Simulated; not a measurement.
## SrCa: convergence with n extra bands

Input of the first run (n extra bands 1); the others differ in this setting and in those tied to it:

input.yaml

```yaml
crystal:
  lattice:
    - [2.0673741448, 1.193599019, 6.7349910262]
    - [-2.0673741448, 1.193599019, 6.7349910262]
    - [0.0, -2.387198038, 6.7349910262]
  atoms:
    - { symbol: Sr, position: [0.509959, 0.494355, 0.501818] }
    - { symbol: Ca, position: [0.007184, 0.002077, -0.004637] }
hamiltonian:
  xc: r2scan
  pseudopotentials: { kind: paw }
kpoints:
  mp_grid: { grid: [6, 6, 6] }
scf:
  occupations: { method: fermi_dirac, width: 0.05 }
  n_extra_bands: 1
output:
  forces: true
  stress: true
  eigenvalues: true
```

Potentials or basis: built-in PAW.

The run is started by

```sh
$ dft run input.yaml --threads 2 --pin off --max-ram 5632MiB --backend cpu --events-out ev --progress --plain --runs-dir out
```

The cell isn't the ideal one: atoms moved at random, drawn with an rms of 0.05 Å.

The cell comes from a database or a generator and needn't be the stable form of this composition.

Hardware: 2 threads of Arm Neoverse V1 (shared host).

```
n extra bands  energy less the tightest run, at zero smearing (meV/atom)  SCF cycles  CPU time (s)  peak memory (GiB)
            1                                                       0.00           7            46               0.64
            2                                                       0.00           7            42               0.64
            4                                                       0.00           7            45               0.67
            8                                                       0.00           7            52                0.7
           16                                                       0.00           7            63               0.79
           32                                                       0.00           7            90               0.94
```

Against the tightest run, the energy stays within 1 meV/atom from 1 on. The tightest run that finished is the yardstick and may itself not be fully converged.
